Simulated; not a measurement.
# ScB2: a listed cell, distorted in several ways

Aim: see how energy, forces, stress and gap of ScB2 answer to random distortions, further strains and shifts, distortions that keep the symmetry. Nothing is relaxed unless a step says so.

Computed with an electronic-structure code (DFT PBEsol, scalar-relativistic, plane waves, PAW, unless a step's input says otherwise).

1 further run of the same task is left out (set aside as unsound or not needed).

## (1) The structure to begin with

Symmetry: P6/mmm, No. 191, hexagonal system. The conventional cell has a = 3.150 Å, b = 3.150 Å, c = 3.520 Å, α = 90.00°, β = 90.00°, γ = 120.00°. Sc (site symmetry 6/mmm) has 12 B at 2.53 Å as nearest neighbours. Around B (site symmetry -6m2) lie 3 B at 1.82 Å and 6 Sc at 2.53 Å.

As a file:

```xyz
3
Lattice="3.1500 0.0000 0.0000 -1.5750 2.7280 0.0000 0.0000 0.0000 3.5200" Properties=species:S:1:pos:R:3 pbc="T T T"
Sc    0.0000    0.0000    0.0000
B     0.0000    1.8187    1.7600
B     1.5750    0.9093    1.7600
```

The structure comes from the Crystallography Open Database.

## (2) Reference: the cell as listed

input.yaml reads:

```yaml
crystal:
  lattice:
    - [3.1499999905, 0.0, 0.0]
    - [-1.5749999953, 2.7279800137, 0.0]
    - [0.0, 0.0, 3.52]
  atoms:
    - { symbol: Sc, position: [0.0, 0.0, 0.0] }
    - { symbol: B, position: [0.3333333333, 0.6666666667, 0.5] }
    - { symbol: B, position: [0.6666666667, 0.3333333333, 0.5] }
basis:
  ecutwfc: 420
kpoints:
  mp_grid: { grid: [15, 15, 12] }
hamiltonian:
  xc: pbesol
scf:
  occupations: { method: gaussian, width: 0.1 }
output:
  forces: true
  stress: true
  eigenvalues: true
  populations: true
```

The program printed, shortened:

```text
Warning: RAYON_NUM_THREADS=1 ignored (pool sized by the plan → 1); use --threads N
[...]
Pseudopotentials: kind: paw
Pseudopotential: Sc, paw, valence charge 11, recommended cutoff 420 eV (normal), Sc.paw
Pseudopotential: B, paw, valence charge 3, recommended cutoff 420 eV (normal), B.paw
Functional definition: PBEsol
[...]
Crystal: 3 atoms, lattice volume = 30.248 Å³
Basis set: ecut = 420 eV, 563 PW (Γ), exchange–correlation on 48×48×48 points (8 copies of the dense FFT grid, shifted against one another)
Bands: 13, of which v1, the nominal top of the filled ones, is band 9 counted from 1 (8 counted from 0)
Symmetry: 24 space group operations
Space group: P6/mmm (ITA 191), of the structure as read, at distance tolerance 3.1e-5 Å
k-points: 189 of 2700
[...]
SCF iter   1: F=—  HF=-2419.380524 eV  |F-HF|=—  |Δ(HF+E_count)|=         —  Δρ=3.74e-3  dr2=3.64e-3  ethr=1.77e-3  ⟨swp⟩=4.3  Hψ=11837  notcnv=0
[...]
SCF iter   6: F=-2419.378705 eV  HF=-2419.378705 eV  |F-HF|=1.01e-10  |Δ(HF+E_count)|=  4.10e-10  Δρ=5.27e-7  dr2=1.41e-10  ethr=9.06e-12  ⟨swp⟩=2.7  Hψ=7388  notcnv=0
[...]
SCF converged after 6 iterations
Free energy (F): -2419.378705 eV
[...]
E sigma→0 (E₀):  -2419.376206 eV
Entropy (-TS):   -0.005000 eV (-1.667 meV/atom)
Fermi energy:    11.950361 eV
[...]
--- Forces (eV/Å), atoms counted from 1 ---
  atom   1  Sc     0.00000000     0.00000000     0.00000000
  atom   2  B      0.00000000    -0.00000000     0.00000000
  atom   3  B      0.00000000     0.00000000     0.00000000
[...]
--- Stress (GPa, compression-positive) ---
       -4.816900       0.000000       0.000000
       -0.000000      -4.816900       0.000000
        0.000000       0.000000      -4.871407
  P = ⅓ Tr σ = -4.8351 GPa (-48.351 kbar)
--- Band table (eV; the first three rows and the last of 189) ---
  k-point 0: bands = ["-36.0939", "-14.9229", "-14.6048", "-14.6048", "0.3788", "10.3898", "11.0652", "11.0652", "11.4902", "16.0281", "16.0281", "16.8052", "16.8052"]
[...]
--- Löwdin populations: 3 sites ---
  site symbol       q [e]
     0     Sc     10.1177
     1      B      3.4267
     2      B      3.4267
  spilling = 0.001694 (of n_electrons = 17.000000)
```

Run time: 4 s. Hardware: 1 thread of an Arm CPU, shared host; peak memory 0.34 GiB.

Per atom:

```csv
atom,Löwdin electrons
Sc1,10.12
B2,3.43
B3,3.43
```

## (3) A change within a subgroup

The change: strain xx, yy, zz, yz, xz, xy = +5.5, +5.5, +2.5, +0.0, +0.0, +0.0 %; atoms moved by 0.06 Å root mean square, at most 0.08 Å.

input.yaml reads:

```yaml
crystal:
  lattice:
    - [3.32261999, 0.0, 0.0]
    - [-1.661309995, 2.8774733184, 0.0]
    - [0.0, 0.0, 3.607296]
  atoms:
    - { symbol: Sc, position: [0.0, 0.0, 0.024105913] }
    - { symbol: B, position: [0.3333333333, 0.6666666667, 0.4879470435] }
    - { symbol: B, position: [0.6666666667, 0.3333333333, 0.4879470435] }
basis:
  ecutwfc: 420
kpoints:
  mp_grid: { grid: [15, 15, 12] }
hamiltonian:
  xc: pbesol
scf:
  occupations: { method: gaussian, width: 0.1 }
output:
  forces: true
  stress: true
  eigenvalues: true
```

The program printed, shortened:

```text
Warning: RAYON_NUM_THREADS=1 ignored (pool sized by the plan → 1); use --threads N
[...]
[... 4 set-up lines as earlier in the session ...]
[...]
Crystal: 3 atoms, lattice volume = 34.488 Å³
Basis set: ecut = 420 eV, 673 PW (Γ), exchange–correlation on 48×48×50 points (8 copies of the dense FFT grid, shifted against one another)
Bands: 13, of which v1, the nominal top of the filled ones, is band 9 counted from 1 (8 counted from 0)
Symmetry: 12 space group operations
Space group: P6mm (ITA 183), of the structure as read, at distance tolerance 3.3e-5 Å
k-points: 189 of 2700 (time reversal used)
[...]
SCF iter   1: F=—  HF=-2418.902315 eV  |F-HF|=—  |Δ(HF+E_count)|=         —  Δρ=3.92e-3  dr2=6.58e-3  ethr=1.77e-3  ⟨swp⟩=4.2  Hψ=11837  notcnv=0
[...]
SCF iter   6: F=-2418.899684 eV  HF=-2418.899684 eV  |F-HF|=1.21e-9  |Δ(HF+E_count)|=   5.19e-8  Δρ=4.11e-6  dr2=4.56e-9  ethr=5.88e-10  ⟨swp⟩=5.0  Hψ=9933  notcnv=0
[...]
SCF converged after 6 iterations
Free energy (F): -2418.899684 eV
[...]
E sigma→0 (E₀):  -2418.897177 eV
Entropy (-TS):   -0.005014 eV (-1.671 meV/atom)
Fermi energy:    10.363523 eV
[...]
--- Forces (eV/Å), atoms counted from 1 ---
  atom   1  Sc     0.00000000     0.00000000    -0.68048318
  atom   2  B      0.00000000    -0.00000000     0.34023579
  atom   3  B      0.00000000     0.00000000     0.34023579
[...]
--- Stress (GPa, compression-positive) ---
      -27.018024       0.000000      -0.000000
        0.000000     -27.018024       0.000000
       -0.000000       0.000000     -15.069148
  P = ⅓ Tr σ = -23.0351 GPa (-230.351 kbar)
--- Band table (eV; the first three rows and the last of 189) ---
  k-point 0: bands = ["-38.2024", "-16.9923", "-16.7713", "-16.7713", "-0.6726", "8.7681", "9.2854", "9.2854", "10.2956", "13.7319", "13.7319", "14.7167", "14.7167"]
[...]
```

Wall time 5.8 s (1 thread of an Arm CPU, shared host); peak memory 0.38 GiB.

## (4) A distortion that keeps the symmetry

Against the listed cell: strain xx, yy, zz, yz, xz, xy = +7.5, +7.5, -1.5, +0.0, +0.0, +0.0 %.

input.yaml reads:

```yaml
crystal:
  lattice:
    - [3.3852734898, 0.0, 0.0]
    - [-1.6926367449, 2.9317328409, 0.0]
    - [0.0, 0.0, 3.4661088]
  atoms:
    - { symbol: Sc, position: [0.0, 0.0, 0.0] }
    - { symbol: B, position: [0.3333333333, 0.6666666667, 0.5] }
    - { symbol: B, position: [0.6666666667, 0.3333333333, 0.5] }
basis:
  ecutwfc: 420
kpoints:
  mp_grid: { grid: [15, 15, 12] }
hamiltonian:
  xc: pbesol
scf:
  occupations: { method: gaussian, width: 0.1 }
output:
  forces: true
  stress: true
  eigenvalues: true
```

The program printed, shortened:

```text
Warning: RAYON_NUM_THREADS=1 ignored (pool sized by the plan → 1); use --threads N
[...]
[... 4 set-up lines as earlier in the session ...]
[...]
Crystal: 3 atoms, lattice volume = 34.400 Å³
Basis set: ecut = 420 eV, 671 PW (Γ), exchange–correlation on 48×48×48 points (8 copies of the dense FFT grid, shifted against one another)
Bands: 13, of which v1, the nominal top of the filled ones, is band 9 counted from 1 (8 counted from 0)
[... 1 set-up line as earlier in the session ...]
Space group: P6/mmm (ITA 191), of the structure as read, at distance tolerance 3.3e-5 Å
k-points: 189 of 2700
[...]
SCF iter   1: F=—  HF=-2418.794649 eV  |F-HF|=—  |Δ(HF+E_count)|=         —  Δρ=3.81e-3  dr2=5.78e-3  ethr=1.77e-3  ⟨swp⟩=4.2  Hψ=11808  notcnv=0
[...]
SCF iter   6: F=-2418.792247 eV  HF=-2418.792247 eV  |F-HF|=5.55e-11  |Δ(HF+E_count)|=   1.40e-9  Δρ=9.35e-7  dr2=1.60e-10  ethr=7.37e-11  ⟨swp⟩=2.7  Hψ=8029  notcnv=0
[...]
SCF converged after 6 iterations
Free energy (F): -2418.792247 eV
[...]
E sigma→0 (E₀):  -2418.789843 eV
Entropy (-TS):   -0.004809 eV (-1.603 meV/atom)
Fermi energy:    10.382700 eV
[...]
--- Forces (eV/Å), atoms counted from 1 ---
  atom   1  Sc     0.00000000    -0.00000000     0.00000000
  atom   2  B      0.00000000     0.00000000    -0.00000000
  atom   3  B      0.00000000    -0.00000000     0.00000000
[...]
--- Stress (GPa, compression-positive) ---
      -33.559157      -0.000000       0.000000
        0.000000     -33.559157      -0.000000
        0.000000      -0.000000      -6.138935
  P = ⅓ Tr σ = -24.4191 GPa (-244.191 kbar)
--- Band table (eV; the first three rows and the last of 189) ---
  k-point 0: bands = ["-38.0905", "-16.8581", "-16.6862", "-16.6862", "-0.6013", "9.0536", "9.0536", "9.5274", "10.2894", "13.9200", "13.9200", "14.8335", "15.0464"]
[...]
```

Wall time 3.3 s (1 thread of an Arm CPU, shared host); peak memory 0.35 GiB.

## (5) A distortion of lower symmetry

What differs from the listed cell: strain xx, yy, zz, yz, xz, xy = +2.0, +3.1, -0.5, +0.0, +0.0, +0.0 %; atoms moved by 0.03 Å root mean square, at most 0.04 Å.

input.yaml reads:

```yaml
crystal:
  lattice:
    - [3.2116769903, 0.0, 0.0]
    - [-1.6058384952, 2.8117562799, 0.0]
    - [0.0, 0.0, 3.502928]
  atoms:
    - { symbol: Sc, position: [0.0, 0.0, 0.0] }
    - { symbol: B, position: [0.326598983, 0.653197966, 0.5] }
    - { symbol: B, position: [0.673401017, 0.346802034, 0.5] }
basis:
  ecutwfc: 420
kpoints:
  mp_grid: { grid: [14, 14, 10] }
hamiltonian:
  xc: pbesol
scf:
  occupations: { method: gaussian, width: 0.1 }
output:
  forces: true
  stress: true
  eigenvalues: true
  populations: true
```

The program printed, shortened:

```text
Warning: RAYON_NUM_THREADS=1 ignored (pool sized by the plan → 1); use --threads N
[...]
[... 4 set-up lines as earlier in the session ...]
[...]
Crystal: 3 atoms, lattice volume = 31.633 Å³
Basis set: ecut = 420 eV, 635 PW (Γ), exchange–correlation on 48×48×48 points (8 copies of the dense FFT grid, shifted against one another)
Bands: 13, of which v1, the nominal top of the filled ones, is band 9 counted from 1 (8 counted from 0)
Symmetry: 8 space group operations
Space group: Cmmm (ITA 65), of the structure as read, at distance tolerance 3.2e-5 Å
k-points: 342 of 1960
[...]
SCF iter   1: F=—  HF=-2419.258146 eV  |F-HF|=—  |Δ(HF+E_count)|=         —  Δρ=3.82e-3  dr2=4.82e-3  ethr=1.77e-3  ⟨swp⟩=4.2  Hψ=21592  notcnv=0
[...]
SCF converged after 6 iterations
Free energy (F): -2419.255958 eV
[...]
E sigma→0 (E₀):  -2419.253868 eV
Entropy (-TS):   -0.004178 eV (-1.393 meV/atom)
Fermi energy:    11.410866 eV
[...]
--- Forces (eV/Å), atoms counted from 1 ---
  atom   1  Sc    -0.00000000     0.00000000     0.00000000
  atom   2  B     -0.00000000     0.61596578     0.00000000
  atom   3  B      0.00000000    -0.61596578    -0.00000000
[...]
--- Stress (GPa, compression-positive) ---
      -15.306296       0.000000      -0.000000
        0.000000     -16.780769       0.000000
       -0.000000       0.000000      -5.595727
  P = ⅓ Tr σ = -12.5609 GPa (-125.609 kbar)
--- Band table (eV; the first three rows and the last of 342) ---
  k-point 0: bands = ["-36.8001", "-15.6074", "-15.3572", "-15.3407", "0.0100", "10.0479", "10.0650", "10.5875", "11.0658", "15.2180", "15.3105", "16.0441", "16.3295"]
[...]
--- Löwdin populations: 3 sites ---
  site symbol       q [e]
     0     Sc     10.1013
     1      B      3.4345
     2      B      3.4345
  spilling = 0.001748 (of n_electrons = 17.000000)
```

Wall time 7.2 s (1 thread of an Arm CPU, shared host); peak memory 0.4 GiB.

Per atom:

```csv
atom,Löwdin electrons
Sc1,10.10
B2,3.43
B3,3.43
```

## (6) A random distortion, cell strained

Against the listed cell: strain xx, yy, zz, yz, xz, xy = +1.4, -0.5, +0.2, +0.3, +0.7, +0.0 %; atoms moved by 0.25 Å root mean square, at most 0.30 Å.

input.yaml reads:

```yaml
crystal:
  lattice:
    - [3.1934699904, -0.0012285, 0.0233729999]
    - [-1.5977989074, 2.716127395, -0.0022204093]
    - [0.0261184, 0.0122144, 3.5276736]
  atoms:
    - { symbol: Sc, position: [0.0788509027, -0.0119172427, 0.0263835227] }
    - { symbol: B, position: [0.2869612048, 0.7043795529, 0.44634375] }
    - { symbol: B, position: [0.6341878925, 0.3075376898, 0.5272727273] }
basis:
  ecutwfc: 420
kpoints:
  mp_grid: { grid: [14, 14, 10] }
hamiltonian:
  xc: pbesol
scf:
  occupations: { method: gaussian, width: 0.1 }
output:
  forces: true
  stress: true
  eigenvalues: true
  populations: true
```

The program printed, shortened:

```text
Warning: RAYON_NUM_THREADS=1 ignored (pool sized by the plan → 1); use --threads N
[...]
[... 4 set-up lines as earlier in the session ...]
[...]
Crystal: 3 atoms, lattice volume = 30.590 Å³
Basis set: ecut = 420 eV, 575 PW (Γ), exchange–correlation on 48×48×48 points (8 copies of the dense FFT grid, shifted against one another)
Bands: 13, of which v1, the nominal top of the filled ones, is band 9 counted from 1 (8 counted from 0)
Symmetry: 1 space group operations
Space group: P1 (ITA 1), of the structure as read, at distance tolerance 3.1e-5 Å
k-points: 984 of 1960 (time reversal used)
[...]
SCF converged after 6 iterations
Free energy (F): -2417.832015 eV
[...]
E sigma→0 (E₀):  -2417.829486 eV
Entropy (-TS):   -0.005059 eV (-1.686 meV/atom)
Fermi energy:    11.902268 eV
[...]
--- Forces (eV/Å), atoms counted from 1 ---
  atom   1  Sc    -4.28775127     0.91080908    -2.49570393
  atom   2  B      3.25239285    -3.06702357     3.53647222
  atom   3  B      1.03533909     2.15620225    -1.04084716
[...]
--- Stress (GPa, compression-positive) ---
        0.500622      -4.564320      11.722949
       -4.564320       4.430771      -7.347307
       11.722941      -7.347302      20.021985
  P = ⅓ Tr σ = 8.3178 GPa (83.178 kbar)
--- Band table (eV; the first three rows and the last of 984) ---
  k-point 0: bands = ["-36.1145", "-15.0401", "-14.7047", "-14.6157", "0.2787", "9.7064", "10.0923", "11.0951", "12.1404", "14.8198", "15.4160", "15.8345", "16.3381"]
[...]
--- Löwdin populations: 3 sites ---
  site symbol       q [e]
     0     Sc     10.1833
     1      B      3.4064
     2      B      3.3789
  spilling = 0.001847 (of n_electrons = 17.000000)
```

Wall time 38 s (1 thread of an Arm CPU, shared host); peak memory 0.72 GiB.

Per atom:

```csv
atom,Löwdin electrons
Sc1,10.18
B2,3.41
B3,3.38
```

## (7) A change within a subgroup

What differs from the listed cell: strain xx, yy, zz, yz, xz, xy = -0.1, -0.1, +1.4, +0.0, +0.0, +0.0 %; atoms moved by 0.25 Å root mean square, at most 0.35 Å.

input.yaml reads:

```yaml
crystal:
  lattice:
    - [3.1479839905, 0.0, 0.0]
    - [-1.5739919953, 2.7262341065, 0.0]
    - [0.0, 0.0, 3.5705472]
  atoms:
    - { symbol: Sc, position: [0.0, 0.0, -0.1004413041] }
    - { symbol: B, position: [0.3333333333, 0.6666666667, 0.5502206521] }
    - { symbol: B, position: [0.6666666667, 0.3333333333, 0.5502206521] }
basis:
  ecutwfc: 420
kpoints:
  mp_grid: { grid: [15, 15, 12] }
hamiltonian:
  xc: pbesol
scf:
  occupations: { method: gaussian, width: 0.1 }
output:
  forces: true
  stress: true
  eigenvalues: true
  populations: true
```

The program printed, shortened:

```text
Warning: RAYON_NUM_THREADS=1 ignored (pool sized by the plan → 1); use --threads N
[...]
[... 4 set-up lines as earlier in the session ...]
[...]
Crystal: 3 atoms, lattice volume = 30.643 Å³
Basis set: ecut = 420 eV, 563 PW (Γ), exchange–correlation on 48×48×48 points (8 copies of the dense FFT grid, shifted against one another)
Bands: 13, of which v1, the nominal top of the filled ones, is band 9 counted from 1 (8 counted from 0)
[... 1 set-up line as earlier in the session ...]
Space group: P6mm (ITA 183), of the structure as read, at distance tolerance 3.1e-5 Å
k-points: 189 of 2700 (time reversal used)
[...]
SCF converged after 6 iterations
Free energy (F): -2418.012141 eV
[...]
E sigma→0 (E₀):  -2418.010574 eV
Entropy (-TS):   -0.003133 eV (-1.044 meV/atom)
Fermi energy:    11.792988 eV
[...]
--- Forces (eV/Å), atoms counted from 1 ---
  atom   1  Sc     0.00000000     0.00000000     5.62642671
  atom   2  B     -0.00000000    -0.00000000    -2.81326044
  atom   3  B      0.00000000     0.00000000    -2.81326044
[...]
--- Stress (GPa, compression-positive) ---
       16.318759       0.000000       0.000000
        0.000000      16.318759       0.000000
        0.000000       0.000000      12.081531
  P = ⅓ Tr σ = 14.9063 GPa (149.063 kbar)
--- Band table (eV; the first three rows and the last of 189) ---
  k-point 0: bands = ["-36.0471", "-15.0089", "-14.6081", "-14.6081", "0.3725", "8.5101", "9.9040", "9.9040", "13.7256", "14.6654", "14.6654", "17.4617", "17.4617"]
[...]
--- Löwdin populations: 3 sites ---
  site symbol       q [e]
     0     Sc     10.2176
     1      B      3.3742
     2      B      3.3742
  spilling = 0.001999 (of n_electrons = 17.000000)
```

Wall time 7 s (1 thread of an Arm CPU, shared host); peak memory 0.36 GiB.

By site:

```csv
atom,Löwdin electrons
Sc1,10.22
B2,3.37
B3,3.37
```

Sizes of the forces (eV/Å): Sc1 5.63, B2 2.81, B3 2.81.

## (8) A change within a subgroup

The change: strain xx, yy, zz, yz, xz, xy = +6.0, +6.0, +0.0, +0.0, +0.0, +0.0 %; atoms moved by 0.06 Å root mean square, at most 0.07 Å.

input.yaml reads:

```yaml
crystal:
  lattice:
    - [3.3383069899, 0.0, 0.0]
    - [-1.669153495, 2.8910586589, 0.0]
    - [0.0, 0.0, 3.5192256]
  atoms:
    - { symbol: Sc, position: [0.0, 0.0, 0.0] }
    - { symbol: B, position: [0.3333333333, 0.6666666667, 0.520876333] }
    - { symbol: B, position: [0.6666666667, 0.3333333333, 0.479123667] }
basis:
  ecutwfc: 420
kpoints:
  mp_grid: { grid: [12, 12, 10] }
hamiltonian:
  xc: pbesol
scf:
  occupations: { method: gaussian, width: 0.1 }
output:
  forces: true
  stress: true
  eigenvalues: true
```

The program printed, shortened:

```text
Warning: RAYON_NUM_THREADS=1 ignored (pool sized by the plan → 1); use --threads N
[...]
[... 4 set-up lines as earlier in the session ...]
[...]
Crystal: 3 atoms, lattice volume = 33.965 Å³
Basis set: ecut = 420 eV, 647 PW (Γ), exchange–correlation on 48×48×48 points (8 copies of the dense FFT grid, shifted against one another)
Bands: 13, of which v1, the nominal top of the filled ones, is band 9 counted from 1 (8 counted from 0)
[... 1 set-up line as earlier in the session ...]
Space group: P-3m1 (ITA 164), of the structure as read, at distance tolerance 3.2e-5 Å
k-points: 162 of 1440
[...]
SCF iter   1: F=—  HF=-2418.894679 eV  |F-HF|=—  |Δ(HF+E_count)|=         —  Δρ=3.90e-3  dr2=5.97e-3  ethr=1.77e-3  ⟨swp⟩=4.2  Hψ=10146  notcnv=0
[...]
SCF iter   6: F=-2418.892175 eV  HF=-2418.892175 eV  |F-HF|=3.87e-11  |Δ(HF+E_count)|=   3.24e-9  Δρ=6.17e-7  dr2=1.04e-10  ethr=4.49e-11  ⟨swp⟩=2.5  Hψ=6839  notcnv=0
[...]
SCF converged after 6 iterations
Free energy (F): -2418.892175 eV
[...]
E sigma→0 (E₀):  -2418.889807 eV
Entropy (-TS):   -0.004736 eV (-1.579 meV/atom)
Fermi energy:    10.530164 eV
[...]
--- Forces (eV/Å), atoms counted from 1 ---
  atom   1  Sc     0.00000000     0.00000000     0.00000000
  atom   2  B     -0.00000000     0.00000000    -0.86243892
  atom   3  B      0.00000000    -0.00000000     0.86243892
[...]
--- Stress (GPa, compression-positive) ---
      -28.711283      -0.000000       0.000000
       -0.000000     -28.711283       0.000000
       -0.000000       0.000000      -9.636046
  P = ⅓ Tr σ = -22.3529 GPa (-223.529 kbar)
--- Band table (eV; the first three rows and the last of 162) ---
  k-point 0: bands = ["-37.9217", "-16.7024", "-16.5025", "-16.5025", "-0.5242", "9.3565", "9.3565", "9.4362", "10.2892", "14.0961", "14.0961", "15.1334", "15.1334"]
[...]
```

It took 2.9 s on 1 thread of an Arm CPU, shared host; peak memory 0.34 GiB.

## (9) Summary of results

```
step                                  case  energy (meV/atom)  pressure (GPa)  largest force (eV/Å)  gap on the mesh (eV)
                               listed cell                  0            -4.8                  0.00                  0.00
   3            a change within a subgroup             +159.7           -23.0                  0.68                  0.00
   4  a distortion that keeps the symmetry             +195.5           -24.4                  0.00                  0.00
   5        a distortion of lower symmetry             +40.8*           -12.6                  0.62                  0.00
   6    a random distortion, cell strained            +515.6*             8.3                  5.70                  0.00
   7            a change within a subgroup             +455.2            14.9                  5.63                  0.00
   8            a change within a subgroup            +162.1*           -22.4                  0.86                  0.00
```

Energies are counted from the listed cell, with the smearing taken to zero; a star marks another k mesh, which can shift energies by itself, so starred rows don't rank against the others. A gap of 0.00 means none on the mesh at this level.

What this shows: The listed cell carries -4.8 GPa and forces up to 0.00 eV/Å at this level, so it is not this functional's equilibrium. Among the distorted cells of the listed formula and level the largest force, 5.70 eV/Å, acts on B2 in step 6. The distorted cells of the listed formula and level show no gap on the mesh.

Hardware for the timed runs behind this: one thread of Arm Neoverse V1 (where recorded). Some machines were shared, and the program was a development build.
